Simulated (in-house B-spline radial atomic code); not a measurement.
# Al⁺: ionisation energy by several methods

Wanted: one ionisation energy, Al⁺ to configuration [Ne] 3s1, up the ladder of functionals.

Program: in-house B-spline radial atomic code version 1. Level of theory: scalar-relativistic (X2C), several functionals, spin-polarised; spherical all-electron atom at the radial basis limit. These are calculated values, not measurements, unless marked.

## Step 1: Starting point

- element: aluminium (Z = 13)
- charge: +1
- electrons: 12
- configuration: [Ne] 3s2
- nucleus: Fermi, rms radius 3.061 fm

Outer shells as boxes (Hund's rule):

[Ne] 3s2
```
[Ne] core
3s [↑↓]
```

Where spins are not typed, each open shell is filled with up spins first.

## Step 2: LC-ωPBE, a range-separated hybrid

Settings, as recorded:

```ini
Z = 13
electrons = 12.0
configuration = [Ne] 3s2
hamiltonian = x2c
method = lc_wpbe
spin_polarised = True
nucleus = fermi
rms_radius = 3.061
mass_number = 27
atomic_mass = 26.981538408
speed_of_light = 137.035999084
```

## Step 3: r2SCAN0, a global hybrid

Settings: those of step 2 with these lines changed.

```diff
@@ -4,3 +4,3 @@
 hamiltonian = x2c
-method = lc_wpbe
+method = r2scan0
 spin_polarised = True
```

## Step 4: BP86, a GGA

Settings: those of step 3 with these lines changed.

```diff
@@ -4,3 +4,3 @@
 hamiltonian = x2c
-method = r2scan0
+method = b88,p86
 spin_polarised = True
```

## Step 5: TPSS, a meta-GGA

Settings: those of step 4 with these lines changed.

```diff
@@ -4,3 +4,3 @@
 hamiltonian = x2c
-method = b88,p86
+method = tpss,tpss
 spin_polarised = True
```

## Step 6: fractional-occupation HF

Settings: those of step 5 with these lines changed.

```diff
@@ -4,3 +4,3 @@
 hamiltonian = x2c
-method = tpss,tpss
+method = hf,
 spin_polarised = True
```

## Step 7: r2SCAN, a meta-GGA

Settings: those of step 6 with these lines changed.

```diff
@@ -4,3 +4,3 @@
 hamiltonian = x2c
-method = hf,
+method = r2scan
 spin_polarised = True
```

## Step 8: PBE, a GGA

Settings: those of step 7 with these lines changed.

```diff
@@ -4,3 +4,3 @@
 hamiltonian = x2c
-method = r2scan
+method = pbe,pbe
 spin_polarised = True
```

## Step 9: Hartree-Fock

Settings: those of step 8 with these lines changed.

```diff
@@ -4,3 +4,3 @@
 hamiltonian = x2c
-method = pbe,pbe
+method = hf
 spin_polarised = True
```

The tabulated ionisation energy is 18.8285 ± 5e-05 eV (measured; NIST Atomic Spectra Database). What does each method give, and which comes nearest?

**Answer**, as computed:

| method | rung | total energy (hartree) | ΔSCF (eV) | −ε highest (eV) | ΔSCF less tabulated (eV) |
| --- | --- | --- | --- | --- | --- |
| BP86 | GGA | -242.6108 | 18.880 | 14.940 (3s up) | +0.051 |
| PBE | GGA | -242.4560 | 18.791 | 14.809 (3s up) | -0.037 |
| TPSS | meta-GGA | -242.6029 | 18.657 | 14.870 (3s up) | -0.172 |
| r2SCAN | meta-GGA | -242.5529 | 18.411 | 14.961 (3s up) | -0.417 |
| r2SCAN0 | global hybrid | -242.5489 | 18.439 | 15.847 (3s up) | -0.389 |
| LC-ωPBE | range-separated hybrid | -242.4933 | 18.634 | 18.343 (3s up) | -0.195 |
| fractional-occupation HF | Hartree-Fock | -242.1119 | 17.550 | 17.781 (3s up) | -1.278 |
| Hartree-Fock | Hartree-Fock | -242.1119 | 17.550 | 17.781 (3s up) | -1.278 |

What this shows: Tables give 18.8285 ± 5e-05 eV (measured; NIST Atomic Spectra Database) for the ionisation energy. PBE misses by -0.037 eV, the least, and Hartree-Fock by -1.278 eV (6.8 %), the most. Mean absolute error by rung (exchange-only levels left out): GGA 0.04 eV, meta-GGA 0.29 eV, global hybrid 0.39 eV, range-separated hybrid 0.19 eV, Hartree-Fock 1.28 eV. Relativistic terms that these runs lack can be as large as the gaps between close methods, so the nearest may be so by luck. For the semilocal functionals minus the highest level recovers only 79 to 81 % of their own ΔSCF value, a mark of self-interaction.

**Sources of the measured values.**

From NIST Atomic Spectra Database: ionisation energy of Al⁺ 18.8285 eV.

Run times: 8 timed runs behind this took 0.21 to 0.76 s of wall time each (median 0.32 s), on one thread (processor not recorded).
